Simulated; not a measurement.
Molecular dynamics of PH₆NO₄

Input file:

```yaml
accuracy: low
crystal:
  lattice:
    - [0.0, 5.70271, 3.566377]
    - [5.439398, 0.0, 3.566377]
    - [5.439398, 5.70271, 0.0]
  atoms:
    - { symbol: H, position: [0.20172472, 0.52790105, 0.43247199] }
    - { symbol: H, position: [0.45556132, 0.25119233, 0.89262592] }
    - { symbol: H, position: [0.40657038, 0.79497783, 0.76047351] }
    - { symbol: H, position: [0.87024159, 0.27848223, 0.0392086] }
    - { symbol: H, position: [0.90455268, 0.79999458, -0.0179584] }
    - { symbol: H, position: [0.96064717, 0.77709715, 0.66513661] }
    - { symbol: H, position: [0.75491378, 0.71178814, 0.28016207] }
    - { symbol: H, position: [1.05188979, 0.96081589, 0.36987333] }
    - { symbol: H, position: [0.67774548, 0.96532076, 0.08670144] }
    - { symbol: H, position: [-0.16517459, 0.07865181, 0.56039973] }
    - { symbol: H, position: [0.56662411, 0.67994124, 0.23867527] }
    - { symbol: H, position: [0.16551806, -0.00346441, 0.47704134] }
    - { symbol: P, position: [0.24433734, 0.23951822, 0.7714174] }
    - { symbol: P, position: [0.48369965, 0.4710277, 0.0389522] }
    - { symbol: "N", position: [0.73275102, 0.79025086, 0.13456148] }
    - { symbol: "N", position: [-0.00876917, -0.03506674, 0.5258043] }
    - { symbol: O, position: [0.20574463, 0.52148562, 0.56804699] }
    - { symbol: O, position: [0.23409102, 0.53186274, 0.21035204] }
    - { symbol: O, position: [0.50801842, 0.25857861, 0.70984493] }
    - { symbol: O, position: [0.44954841, 0.19393346, 0.09692177] }
    - { symbol: O, position: [0.0491936, 0.21083999, 0.02517508] }
    - { symbol: O, position: [0.53172904, 0.65866055, 0.75961269] }
    - { symbol: O, position: [0.22577988, 0.040622, 0.73973805] }
    - { symbol: O, position: [0.71510158, 0.51154007, 0.02095719] }
basis:
  ecutwfc: 420.0
kpoints:
  mp_grid: { grid: [2, 2, 2] }
hamiltonian:
  xc: pbe
  dispersion: d3bj
scf:
  occupations: { method: fermi_dirac, width: 0.05 }
  lower_state_search: "off"
md:
  timestep: 0.5
  n_steps: 180
  ensemble: nve
  temperature: 1120.0
  initial_velocities: maxwell_boltzmann
  seed: 58935
```

Run as:

```bash
$ dft run input.yaml --threads 1 --pin off --max-ram 3072MiB --backend cpu --events-out ev --progress --plain --runs-dir out
```

It goes on from the last frame of an earlier run, with new velocities.

Output, in part (step lines):

```
md step     0: t =     0.00 fs  T =  1120.0 K  F+E_penalty+E_count = -7017.15934770 eV  E_kin = 3.329738 eV  conserved = -7013.82961013 eV  (9 SCF iters)
[... lines left out ...]
```

The steps, from the saved trajectory:

| time (fs) | T (K) | potential energy less start (eV) | conserved less start (meV/atom) |
| --- | --- | --- | --- |
| 0.0 | 1120 | 0.000 | 0.00 |
| 3.0 | 949 | 0.518 | 0.43 |
| 6.0 | 1073 | 0.140 | 0.06 |
| 9.0 | 925 | 0.585 | 0.26 |
| 12.0 | 1025 | 0.290 | 0.32 |
| 15.0 | 1155 | -0.102 | 0.13 |
| 18.0 | 976 | 0.429 | 0.03 |
| 21.0 | 868 | 0.749 | 0.00 |
| 24.0 | 934 | 0.560 | 0.27 |
| 27.0 | 1005 | 0.350 | 0.33 |
| 30.0 | 1126 | -0.014 | 0.12 |
| 33.0 | 1020 | 0.307 | 0.34 |
| 36.0 | 1006 | 0.342 | 0.11 |
| 39.0 | 982 | 0.417 | 0.29 |
| 42.0 | 1232 | -0.331 | 0.09 |
| 45.0 | 1249 | -0.381 | 0.08 |
| 48.0 | 1016 | 0.319 | 0.38 |
| 51.0 | 1089 | 0.096 | 0.18 |
| 54.0 | 1287 | -0.491 | 0.23 |
| 57.0 | 1264 | -0.425 | 0.11 |
| 60.0 | 889 | 0.697 | 0.38 |
| 63.0 | 904 | 0.648 | 0.19 |
| 66.0 | 1197 | -0.229 | -0.07 |
| 69.0 | 1087 | 0.105 | 0.34 |
| 72.0 | 1093 | 0.082 | 0.04 |
| 75.0 | 846 | 0.824 | 0.46 |
| 78.0 | 892 | 0.680 | 0.12 |
| 81.0 | 774 | 1.037 | 0.36 |
| 84.0 | 971 | 0.443 | 0.03 |
| 87.0 | 1105 | 0.042 | -0.07 |
| 90.0 | 900 | 0.662 | 0.38 |

The run went to its last step. The conserved energy stayed within 0.49 meV per atom of its start (net change 0.38 meV per atom), so the integration is sound. A run of 0.09 ps of so small a system gives no equilibrium averages. Limits of this set-up: coarse k mesh, low accuracy level.

Mean squared displacements from the first frame to the last, about the centre of mass: H 2.44 Å², P 0.04 Å², N 1.05 Å², O 0.14 Å².

Last frame:

```xyz
24
Lattice="0.0000 5.7027 3.5664 5.4394 0.0000 3.5664 5.4394 5.7027 0.0000" Properties=species:S:1:pos:R:3
H 4.448 3.855 2.615
H 5.887 7.759 2.547
H 8.820 6.480 4.272
H 2.616 4.680 4.435
H 6.524 6.678 5.534
H 8.827 7.502 6.950
H 5.717 5.952 4.605
H 7.253 7.009 7.325
H 5.959 4.955 5.937
H 2.229 3.106 0.704
H 4.897 6.316 6.007
H 2.062 2.781 -0.996
P 5.386 5.670 1.833
P 2.724 2.848 3.292
N 5.739 5.941 5.585
N 2.357 2.256 -0.082
O 5.580 4.469 2.711
O 3.956 2.805 2.286
O 5.132 7.034 2.660
O 1.410 3.303 2.658
O 1.208 0.236 0.826
O 7.997 7.313 4.112
O 4.174 5.613 0.872
O 3.331 3.912 4.465
```

Time of the run: 13 min on 1 CPU thread of a shared host.
